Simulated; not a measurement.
# WS2(110) (R3m bulk, slab 6 Å thick) with one adsorbed SiH3 per surface cell: simulated STM, part 4 of 4

The task: relax WS2(110) (R3m bulk, slab 6 Å thick) with one adsorbed SiH3 per surface cell and compute the vacuum tail of its states by energy, as an STM tip samples it, and see how charge moves on adsorption.

DFT PBE+D3(BJ), scalar-relativistic, plane waves, PAW. Earlier steps stand in the parts before.

### 5 The slab alone, at its places under the adsorbate

The input, input.yaml:

```yaml
crystal:
  lattice:
    - [5.46981778, 0.0, 0.0]
    - [1.82327259, 6.16333, 0.0]
    - [0.0, 0.0, 26.7056116571]
  atoms:
    - { symbol: W, position: [0.5, 0.0, 0.3370078213] }
    - { symbol: S, position: [0.7497, 0.2509, 0.3370078213] }
    - { symbol: S, position: [0.919, 0.743, 0.3370078213] }
    - { symbol: W, position: [0.0, 0.0, 0.3961339866] }
    - { symbol: S, position: [0.2497, 0.2509, 0.3961339866] }
    - { symbol: S, position: [0.419, 0.743, 0.3961339866] }
    - { symbol: W, position: [0.4951301755, -0.0024168406, 0.4560072858] }
    - { symbol: S, position: [0.75025564, 0.2496400507, 0.4571464962] }
    - { symbol: S, position: [0.9188106507, 0.7482937709, 0.4565546817] }
    - { symbol: W, position: [0.0047542477, -0.0021614972, 0.517321801] }
    - { symbol: S, position: [0.2375508511, 0.2619698115, 0.5134758736] }
    - { symbol: S, position: [0.4192060246, 0.7351623498, 0.5134855337] }
    - { symbol: W, position: [0.504331669, 0.0083758614, 0.5677621055], spin: 0.13 }
    - { symbol: S, position: [0.7472079322, 0.2441787483, 0.5789335976] }
    - { symbol: S, position: [0.9068607977, 0.7305551116, 0.5777669634] }
basis:
  ecutwfc: 600.0
  fft_grid_basis: typed
kpoints:
  mp_grid: { grid: [5, 4, 1] }
hamiltonian:
  xc: pbe
  dispersion: d3bj
  pseudopotentials: { kind: paw }
scf:
  occupations: { method: gaussian, width: 0.05 }
output:
  forces: true
  eigenvalues: true
  populations: true
  write_density: true
  volumetric_format: npy
efield:
  axis: 3
  dipole_correction: true
  ramp_width: 0.04
magnetization:
  spin_polarized: true
```

The run is started by

```sh
$ dft run input.yaml --threads 4 --pin off --max-ram 8847MiB --backend cpu --events-out ev --progress --plain --runs-dir out
```

Standard output:

```text
Warning: RAYON_NUM_THREADS=4 ignored (pool sized by the plan → 4); use --threads N
Engine: dft, x86_64-unknown-linux-gnu
Pseudopotentials: kind: paw
Pseudopotential: W, paw, valence charge 14, recommended cutoff 420 eV (normal), W.paw
Pseudopotential: S, paw, valence charge 6, recommended cutoff 420 eV (normal), S.paw
Functional definition: PBE
  parameter kappa = 0.804
  parameter beta = 0.06672455060314922
  exchange = pbe_x(kappa = kappa, mu = beta*pi^2/3)
  correlation = pbe_c(beta = beta)
Crystal: 15 atoms, lattice volume = 900.307 Å³
Basis set: ecut = 600 eV, 29991 PW (Γ), exchange–correlation on 90×108×432 points (8 copies of the dense FFT grid, shifted against one another)
Bands: 81, of which v1, the nominal top of the filled ones, is band 65 counted from 1 (64 counted from 0)
Symmetry: 1 space group operations
k-points: 11 of 20 (time reversal used)
Non-local potential: W, projectors of the file, l = 0: 3, l = 1: 2, l = 2: 2, l = 3: 1
Non-local potential: S, projectors of the file, l = 0: 2, l = 1: 2, l = 2: 2
PAW form: soft (Blöchl's): semilocal exchange-correlation on the pseudo side does not see the compensation charge
PAW one-centre angular grid: W, 590 points (default); XC on 64 Gauss nodes
PAW one-centre angular grid: S, 110 points (default); XC on 64 Gauss nodes
Initial density: superposition of atomic densities (neutral atoms: chi_scale 0, normalization atom)
Starting moments: Σ|m| = 0.13 μB on 1 of 15 sites
Initial wavefunctions: pseudopotential atomic-orbital guess
Functional: x = pbe(κ = 0.804, μ = 0.2195149727645171), c = pbe(β = 0.06672455060314922)
SCF iter   1: F=—  HF=-60957.086221 eV  |F-HF|=—  |Δ(HF+E_count)|=         —  Δρ=1.62e-2 (↑1.62e-2 ↓1.59e-2)  dr2=1.97e1  dr2_m=2.10e-3  M=0.006 μB ∫|m|=0.039 μB  β_m=0.32  ethr=3.10e-3  p=-0.000 e·Å  D=-7.33e-9 V/Å  ΔV_dip=0.00 eV  dr2_dipole=1.60e-1  V_vac-E_F(+/−)=5.80/5.80 eV  ⟨swp⟩=8.2  Hψ=8391  notcnv=0
Mixer restart at iter 1: flushing history
efield: sawtooth ramp at fractional position 0.9380 (placed from the atoms, in the widest stretch of the axis that holds none; the zero of the levels goes with the place), width 0.0400; the density the first Hamiltonian is built on has a dipole p = -0.000 e·Å; the dipole correction subtracts the counter field D = -7.33e-9 V/Å, which shifts the + side's vacuum level by +0.00 eV against the − side's; the planar-averaged density in the ramp window peaks in size at 3.3e-8 e/Å³
preconditioner: auto → Resta (q_TF=auto, 1.976 Å⁻¹)  ε∞=3.1  [insulator: Δε(μ)=0.077 eV  Ē_g=8.030 eV  σ=0.050 eV  W_gap=0.72  n_scr=112 (ndim 8)  ℏωp=11.7 eV  f_vac=0.625  D(μ)=1.09/eV (n_scr^D=2)  ε∞_Penn≈3.1  vacuum switching on, ρ_ref=4.7e-3 e/Å³]
spin=Collinear: Resta preconditioning applied to the charge; magnetization (m = ρ↑ − ρ↓) channel mixes plain (no charge-response kernel on spin).
SCF iter   2: F=—  HF=-60953.971443 eV  |F-HF|=—  |Δ(HF+E_count)|=    3.11e0  Δρ=1.03e-2 (↑1.03e-2 ↓1.02e-2)  dr2=9.52e0  dr2_m=1.00e-3  M=0.015 μB ∫|m|=0.035 μB  β_m=0.34  ethr=3.10e-3  p=-0.133 e·Å  D=-2.68e-2 V/Å  ΔV_dip=0.72 eV  dr2_dipole=1.22e0  V_vac-E_F(+/−)=5.97/5.26 eV  ⟨swp⟩=3.0  Hψ=3138  notcnv=0  defer=226  κ⁻¹=1.0e0(r=1)
density mixer auto → broyden: gapped, with many states about μ (density of states about μ 0.87 of a free-electron gas's, 112 screened modes)
SCF iter   3: F=—  HF=-60953.275270 eV  |F-HF|=—  |Δ(HF+E_count)|=   6.96e-1  Δρ=7.40e-3 (↑7.35e-3 ↓7.40e-3)  dr2=6.28e0  dr2_m=6.23e-4  M=0.008 μB ∫|m|=0.034 μB  β_m=0.36  ethr=3.10e-3  p=0.095 e·Å  D=1.91e-2 V/Å  ΔV_dip=-0.51 eV  dr2_dipole=1.21e0  V_vac-E_F(+/−)=5.00/5.51 eV  ⟨swp⟩=2.8  Hψ=2213  notcnv=0  defer=228  κ⁻¹=1.2e-1(r=2)
SCF iter   4: F=—  HF=-60952.766982 eV  |F-HF|=—  |Δ(HF+E_count)|=   5.08e-1  Δρ=4.73e-3 (↑4.71e-3 ↓4.73e-3)  dr2=1.11e0  dr2_m=3.50e-4  M=0.002 μB ∫|m|=0.023 μB  β_m=0.30  ethr=3.10e-3  p=-0.063 e·Å  D=-1.27e-2 V/Å  ΔV_dip=0.34 eV  dr2_dipole=1.34e-2  V_vac-E_F(+/−)=5.29/4.95 eV  ⟨swp⟩=2.0  Hψ=2005  notcnv=0  defer=228  κ⁻¹=2.0e-2(r=3)
SCF iter   5: F=—  HF=-60952.641820 eV  |F-HF|=—  |Δ(HF+E_count)|=   1.25e-1  Δρ=2.64e-3 (↑2.60e-3 ↓2.64e-3)  dr2=2.43e-1  dr2_m=8.72e-5  M=0.005 μB ∫|m|=0.018 μB  β_m=0.38  ethr=8.51e-4  p=-0.050 e·Å  D=-1.00e-2 V/Å  ΔV_dip=0.27 eV  dr2_dipole=8.23e-4  V_vac-E_F(+/−)=4.98/4.71 eV  ⟨swp⟩=3.2  Hψ=2902  notcnv=0  defer=220  κ⁻¹=6.4e-3(r=4)
SCF iter   6: F=—  HF=-60952.668198 eV  |F-HF|=—  |Δ(HF+E_count)|=   2.64e-2  Δρ=1.39e-3 (↑1.37e-3 ↓1.39e-3)  dr2=6.21e-2  dr2_m=2.42e-5  M=0.004 μB ∫|m|=0.013 μB  β_m=0.30  ethr=1.87e-4  p=-0.050 e·Å  D=-1.00e-2 V/Å  ΔV_dip=0.27 eV  dr2_dipole=1.59e-3  V_vac-E_F(+/−)=4.89/4.63 eV  ⟨swp⟩=2.0  Hψ=2258  notcnv=0  defer=220  κ⁻¹=6.3e-4(r=5)
SCF iter   7: F=—  HF=-60952.677958 eV  |F-HF|=—  |Δ(HF+E_count)|=   9.76e-3  Δρ=5.15e-4 (↑5.15e-4 ↓5.15e-4)  dr2=1.09e-2  dr2_m=2.76e-6  M=0.002 μB ∫|m|=0.008 μB  β_m=0.30  ethr=4.78e-5  p=-0.054 e·Å  D=-1.09e-2 V/Å  ΔV_dip=0.29 eV  dr2_dipole=4.98e-4  V_vac-E_F(+/−)=4.83/4.54 eV  ⟨swp⟩=2.0  Hψ=2553  notcnv=0  defer=220  κ⁻¹=1.1e-4(r=6)
SCF iter   8: F=—  HF=-60952.680194 eV  |F-HF|=—  |Δ(HF+E_count)|=   2.24e-3  Δρ=2.33e-4 (↑2.32e-4 ↓2.33e-4)  dr2=2.34e-3  dr2_m=7.50e-7  M=0.002 μB ∫|m|=0.006 μB  β_m=0.30  ethr=8.39e-6  p=-0.051 e·Å  D=-1.02e-2 V/Å  ΔV_dip=0.27 eV  dr2_dipole=5.19e-7  V_vac-E_F(+/−)=4.79/4.52 eV  ⟨swp⟩=2.2  Hψ=2687  notcnv=0  defer=220  κ⁻¹=4.1e-5(r=7)
SCF iter   9: F=—  HF=-60952.681335 eV  |F-HF|=—  |Δ(HF+E_count)|=   1.14e-3  Δρ=1.39e-4 (↑1.37e-4 ↓1.39e-4)  dr2=6.32e-4  dr2_m=2.86e-7  M=0.002 μB ∫|m|=0.005 μB  β_m=0.66  ethr=1.80e-6  p=-0.049 e·Å  D=-9.85e-3 V/Å  ΔV_dip=0.26 eV  dr2_dipole=8.22e-6  V_vac-E_F(+/−)=4.77/4.51 eV  ⟨swp⟩=2.2  Hψ=2837  notcnv=0  defer=220  κ⁻¹=3.0e-6(r=8)
[... 1 line left out ...]
SCF iter  11: F=—  HF=-60952.681789 eV  |F-HF|=—  |Δ(HF+E_count)|=   7.35e-5  Δρ=2.68e-5 (↑2.68e-5 ↓2.60e-5)  dr2=2.10e-5  dr2_m=5.88e-8  M=0.001 μB ∫|m|=0.003 μB  β_m=1.00  ethr=1.45e-7  p=-0.048 e·Å  D=-9.65e-3 V/Å  ΔV_dip=0.26 eV  dr2_dipole=1.00e-8  V_vac-E_F(+/−)=4.75/4.49 eV  ⟨swp⟩=2.6  Hψ=2812  notcnv=0  defer=220  κ⁻¹=1.6e-6(r=8)
SCF iter  12: F=—  HF=-60952.681798 eV  |F-HF|=—  |Δ(HF+E_count)|=   8.75e-6  Δρ=1.40e-5 (↑1.40e-5 ↓1.33e-5)  dr2=4.84e-6  dr2_m=2.40e-8  M=0.001 μB ∫|m|=0.002 μB  β_m=1.00  ethr=1.62e-8  p=-0.048 e·Å  D=-9.63e-3 V/Å  ΔV_dip=0.26 eV  dr2_dipole=1.24e-8  V_vac-E_F(+/−)=4.74/4.49 eV  ⟨swp⟩=2.3  Hψ=2664  notcnv=0  defer=220  κ⁻¹=5.5e-6(r=8)
SCF iter  13: F=—  HF=-60952.681801 eV  |F-HF|=—  |Δ(HF+E_count)|=   2.85e-6  Δρ=5.24e-6 (↑5.24e-6 ↓5.14e-6)  dr2=7.80e-7  dr2_m=6.49e-9  M=0.000 μB ∫|m|=0.001 μB  β_m=0.84  ethr=3.72e-9  p=-0.048 e·Å  D=-9.62e-3 V/Å  ΔV_dip=0.26 eV  dr2_dipole=1.45e-11  V_vac-E_F(+/−)=4.74/4.49 eV  ⟨swp⟩=2.0  Hψ=3036  notcnv=0  defer=220  κ⁻¹=6.4e-6(r=8)
SCF iter  14: F=—  HF=-60952.681801 eV  |F-HF|=—  |Δ(HF+E_count)|=   4.14e-7  Δρ=3.21e-6 (↑3.21e-6 ↓3.21e-6)  dr2=3.34e-7  dr2_m=1.89e-9  M=0.000 μB ∫|m|=0.001 μB  β_m=0.50  ethr=6.00e-10  p=-0.048 e·Å  D=-9.61e-3 V/Å  ΔV_dip=0.26 eV  dr2_dipole=1.70e-8  V_vac-E_F(+/−)=4.74/4.49 eV  ⟨swp⟩=2.7  Hψ=3080  notcnv=0  defer=220  κ⁻¹=3.4e-6(r=8)
SCF iter  15: F=—  HF=-60952.681802 eV  |F-HF|=—  |Δ(HF+E_count)|=   2.64e-7  Δρ=1.42e-6 (↑1.42e-6 ↓1.34e-6)  dr2=4.83e-8  dr2_m=2.03e-9  M=0.000 μB ∫|m|=0.001 μB  β_m=0.73  ethr=2.57e-10  p=-0.048 e·Å  D=-9.62e-3 V/Å  ΔV_dip=0.26 eV  dr2_dipole=1.05e-10  V_vac-E_F(+/−)=4.74/4.49 eV  ⟨swp⟩=2.0  Hψ=2543  notcnv=0  defer=220  κ⁻¹=7.8e-6(r=8)
SCF iter  16: F=—  HF=-60952.681802 eV  |F-HF|=—  |Δ(HF+E_count)|=   4.59e-8  Δρ=9.79e-7 (↑9.79e-7 ↓8.84e-7)  dr2=1.96e-8  dr2_m=2.20e-9  M=0.000 μB ∫|m|=0.001 μB  β_m=0.30  ethr=3.72e-11  p=-0.048 e·Å  D=-9.62e-3 V/Å  ΔV_dip=0.26 eV  dr2_dipole=1.41e-12  V_vac-E_F(+/−)=4.74/4.49 eV  ⟨swp⟩=2.5  Hψ=2755  notcnv=0  defer=220  κ⁻¹=8.5e-6(r=8)
SCF iter  17: F=—  HF=-60952.681802 eV  |F-HF|=—  |Δ(HF+E_count)|=   2.35e-8  Δρ=5.88e-7 (↑5.88e-7 ↓5.79e-7)  dr2=4.12e-9  dr2_m=1.91e-9  M=0.000 μB ∫|m|=0.000 μB  β_m=0.30  ethr=1.51e-11  p=-0.048 e·Å  D=-9.62e-3 V/Å  ΔV_dip=0.26 eV  dr2_dipole=6.79e-11  V_vac-E_F(+/−)=4.74/4.49 eV  ⟨swp⟩=2.0  Hψ=2612  notcnv=0  defer=220  κ⁻¹=3.1e-6(r=8)
SCF iter  18: F=—  HF=-60952.681802 eV  |F-HF|=—  |Δ(HF+E_count)|=   7.61e-9  Δρ=3.82e-7 (↑3.73e-7 ↓3.82e-7)  dr2=4.71e-10  dr2_m=1.05e-9  M=0.000 μB ∫|m|=0.000 μB  β_m=0.49  ethr=3.17e-12  p=-0.048 e·Å  D=-9.62e-3 V/Å  ΔV_dip=0.26 eV  dr2_dipole=2.56e-12  V_vac-E_F(+/−)=4.74/4.49 eV  ⟨swp⟩=2.0  Hψ=3184  notcnv=0  defer=220  κ⁻¹=6.0e-6(r=8)
SCF iter  19: F=—  HF=-60952.681802 eV  |F-HF|=—  |Δ(HF+E_count)|=  4.15e-10  Δρ=2.27e-7 (↑1.87e-7 ↓2.27e-7)  dr2=2.24e-10  dr2_m=3.21e-10  M=0.000 μB ∫|m|=0.000 μB  β_m=1.00  ethr=1.00e-12  p=-0.048 e·Å  D=-9.62e-3 V/Å  ΔV_dip=0.26 eV  dr2_dipole=1.89e-11  V_vac-E_F(+/−)=4.74/4.49 eV  ⟨swp⟩=11.5  Hψ=7957  notcnv=0  κ⁻¹=2.5e-5(r=8)
SCF iter  20: F=-60952.681802 eV  HF=-60952.681802 eV  |F-HF|=2.40e-10  |Δ(HF+E_count)|=   1.35e-9  Δρ=1.21e-7 (↑1.21e-7 ↓1.15e-7)  dr2=9.10e-11  dr2_m=1.05e-10  M=0.000 μB ∫|m|=0.000 μB  ethr=1.00e-12  p=-0.048 e·Å  D=-9.62e-3 V/Å  ΔV_dip=0.26 eV  dr2_dipole=6.56e-12  V_vac-E_F(+/−)=4.74/4.49 eV  ⟨swp⟩=2.8  Hψ=3355  notcnv=0
WARN: dispersion: an atom stands within reach of a switch of its C6 between two reference coordination numbers of its element: through that C6 alone, e_disp changes by 0.025 eV or more while the distances to its neighbours run over a stretch of 0.05 Å that contains this geometry (sites counted from 0 in the run's list of atoms or, in a supercell that it derives, in that cell's: here a list of 15) — site 12 (W): coordination number 6.443 (about 6.26 to 6.63 with every neighbour 0.05 Å farther or nearer), switch near 6.422 between the references 10.915 (weight 0.82) and 1.929 (weight 0.18), e_disp changing by some 0.09 eV. This is how the published method behaves, and the energy and the forces stay consistent. Where you compare this geometry's total energy with another's, compare their components.e_disp too, and, where the geometries are yours to choose, keep both on one side of the switch, which a site's coordination number tells: a relaxation that ends in reach of it can search the other side under relax.adjacent_minimum: search, except where no move that the cell, the constraints and the symmetry allow carries the atom there
SCF 1 converged in 20 iterations: F = -60952.681802 eV  dr2 = 9.10e-11
WARN: the starting moments were not kept: the SCF closed with an absolute magnetisation of 1.7e-4 μB, where they sum to 0.13 μB in size (1 site). That is at most 0.1 of that sum. Measured as dr2_m measures the in/out step, that magnetisation stands 2.3e-9 eV from none, at or under the dr2_threshold of 1.0e-7 eV: it is no larger than a step whose dr2_m would equal this threshold. The system may hold no moment; this SCF shows only that its start led to no more than that. To try another start: raise the starting moments (crystal.atoms[].spin, magnetization.per_species, magnetization.initial_magnetization, or on a non-collinear deck that types none of these the spinor_matrix: blocks that start its atoms; where the total moment is fixed, keep their sum and leave initial_magnetization as it is; typed ones take the place of any that the run laid by itself, positive ones on a crystal's lanthanoids without a Hubbard term where scf.initial_density.shell_occupations: [] is typed) or, if the notice of its spin-set hold's release reads "site moments contracting" or "site moments show no strong build", lengthen the hold (scf.mixing.spin_hold: { on: { confirm: 4 } }). Each may lead to a state that holds a moment. A second SCF, from the converged charge density, with the starting moments and any scf.initial_density.shell_occupations laid on it anew, would have followed, and was not run: the deck does not ask for one (magnetization.retry_lost_moments is false, the default). To let it run, set magnetization.retry_lost_moments: true and run the deck again, where that key's refused combinations let it; where memory then withholds it, that run's warning says so.
this state was not tested for a lower state beside it, because the mixer in use, unlike msr1, does not test its closes by its own steps (another_mixer; see scf.mixing.algorithm and scf.lower_state_search)
SCF converged after 20 iterations
Magnetization: 0.0000 μB (65.0000 up, 65.0000 down)
Absolute magnetization: 0.0002 μB (∫|ρ↑−ρ↓|, with the PAW one-centre terms)
Spin contamination: 0.0000 ħ² per cell (⟨S²⟩ above its minimum at these occupations)
Per-site moments (μB) at R_I (Å): [(4.56436415233995e-5, 0.9861780714719576), (-6.239114459937052e-6, 0.9861780714719576), (-5.100629933095763e-6, 0.9962795028422585), (-7.034814055793101e-6, 0.9861780714719576), (-1.5351114048788882e-6, 0.9861780714719576), (-1.3524463307976773e-6, 0.9929267046221556), (-3.810496882989904e-6, 0.9908310904976775), (-5.824193264345744e-7, 0.9978688661367829), (-4.309735098245376e-7, 0.9956335754704639), (4.593172924427944e-7, 0.9883235332421525), (7.414547419848071e-8, 0.97077261686308), (-4.006096473324232e-7, 0.9909394556690806), (-9.543635834855214e-6, 0.9490392495414587), (2.0873953573781533e-6, 0.9490392495414587), (9.344981448736872e-7, 1.000014947279566)]
Free energy (F): -60952.681802 eV
Harris-Foulkes:  -60952.681802 eV  (|F-HF|=2.40e-10)
Internal energy: -60952.678341 eV  (E = F + TS)
E sigma→0 (E₀):  -60952.680071 eV
Entropy (-TS):   -0.003461 eV (-0.231 meV/atom)
Fermi energy:    0.173699 eV
Dipole field:    D = -0.009619 V/Å  (p = -0.047859 e·Å, saw-weighted, corrected)
Work function:   Φ+ = 4.7435 eV   Φ− = 4.4866 eV
Levels:          The Fermi level and band energies are counted from a zero that moves with the ramp; work functions are not
--- Per-component energies (eV) ---
  E_band       = -2384.565529
  E_kinetic    = 3311.850012
  E_local      = -108960.315294  (includes V_loc(G=0)·N_el)
  E_nonlocal   = 290.944311
  E_hartree    = 52853.567394
  E_xc         = -2298.553262
  E_vxc        = -2058.540015  (∫ρ·V_xc dr)
  E_paw        = -48815.754912  (= ΣΔE_a)
  E_vpaw       = -675.557382  (= ΣTr[D̂ρ^β])
  E_aug_tail   = -0.000104  (compensation charges beyond the density's cutoff)
  E_efield     = 0.000230  (sawtooth field / dipole correction)
  E_vefield    = -0.080471  (∫n·V_field dr)
  E_ewald      = 42670.219852
  E_disp       = -4.636568  (pairwise vdW)
  E_smearing   = -0.003461  (= −TS)
  E_closure    = 0.000000  (closes the sum)
  Σ components = -60952.681802   (vs F -60952.681802, Δ=0.00e0)
--- Forces (eV/Å), atoms counted from 1 ---
  atom   1  W      1.76819090    -0.26018164     2.39227121
  atom   2  S     -0.97824577    -0.46547710    -0.66813719
  atom   3  S     -0.91275788     0.69239350    -0.56646501
  atom   4  W      0.50904450    -0.24526556    -0.15224875
  atom   5  S     -0.12880006     0.16386883    -0.46628786
  atom   6  S     -0.13484776     0.16945421    -0.54247180
  atom   7  W     -0.09315258     0.09967246    -0.75234125
  atom   8  S     -0.01196798     0.09035820    -0.17289071
  atom   9  S     -0.01677845    -0.08526362    -0.04890463
  atom  10  W     -0.00097101    -0.53267629    -0.35785901
  atom  11  S     -0.16436114     0.18671053     0.00322421
  atom  12  S     -0.35412341     0.22373917     0.42801725
  atom  13  W      1.30759511    -1.06026639     1.15779975
  atom  14  S     -0.45094855    -0.01857061     0.05870979
  atom  15  S     -0.33787369     1.04150443    -0.31241483
  max |Σ_I F_I| component: 2.21e-6 eV/Å
--- Band table (eV; the first three rows and the last of 22) ---
  k-point 0 ↑: bands = ["-74.5212", "-74.5148", "-74.4560", "-74.2295", "-74.1861", "-38.9736", "-38.8891", "-38.8142", "-38.7985", "-38.7493", "-38.7395", "-38.7096", "-38.6882", "-38.6490", "-38.4993", "-38.4784", "-38.4428", "-38.4279", "-38.4245", "-38.3644", "-14.8754", "-13.8017", "-13.2264", "-12.8939", "-12.8876", "-12.6595", "-12.3452", "-12.1935", "-11.7870", "-11.6653", "-6.8522", "-6.3346", "-5.8504", "-5.7954", "-5.5309", "-5.5067", "-5.3146", "-4.8574", "-4.7742", "-4.5408", "-3.9727", "-3.9353", "-3.8437", "-3.7318", "-3.5201", "-3.3814", "-3.2989", "-3.1838", "-3.0861", "-2.9926", "-2.7049", "-2.6582", "-2.3912", "-2.3520", "-2.2049", "-1.9003", "-1.8351", "-1.3909", "-1.1727", "-1.0051", "-0.8219", "-0.3618", "-0.2460", "-0.1451", "0.0308", "0.1761", "0.4053", "0.5384", "0.7793", "1.1042", "1.4056", "1.8785", "2.0793", "2.2536", "2.6094", "2.8821", "3.0044", "3.0778", "3.1876", "3.2102", "3.5203"]
[... 3 lines left out ...]
--- Löwdin populations: 15 sites ---
  site symbol       q [e]    m [muB]
     0      W     13.3798     0.0001
     1      S      6.2708    -0.0000
     2      S      6.3009    -0.0000
     3      W     13.4946    -0.0000
     4      S      6.0568    -0.0000
     5      S      6.0666    -0.0000
     6      W     13.4859    -0.0000
     7      S      6.1268    -0.0000
     8      S      6.1169    -0.0000
     9      W     13.4897     0.0000
    10      S      6.0618     0.0000
    11      S      6.0768    -0.0000
    12      W     13.3596    -0.0000
    13      S      6.2346     0.0000
    14      S      6.3508     0.0000
  spilling = 0.008674 (of n_electrons = 130.000000)
```

Run time: 74 s. Hardware: 4 threads of Intel Xeon 6975P-C (Granite Rapids), shared host; peak memory 3.9 GiB.

From the log: work function 4.74 eV (top face), 4.49 eV (bottom face); dipole along +c -0.048 e·Å per cell.

### 6 Summary of results

What follows sums up all 4 parts.

```
                   quantity         value
    work function, top face       5.07 eV
gap of the slab on its mesh  none (metal)
                     moment  0.90 μB/cell
```
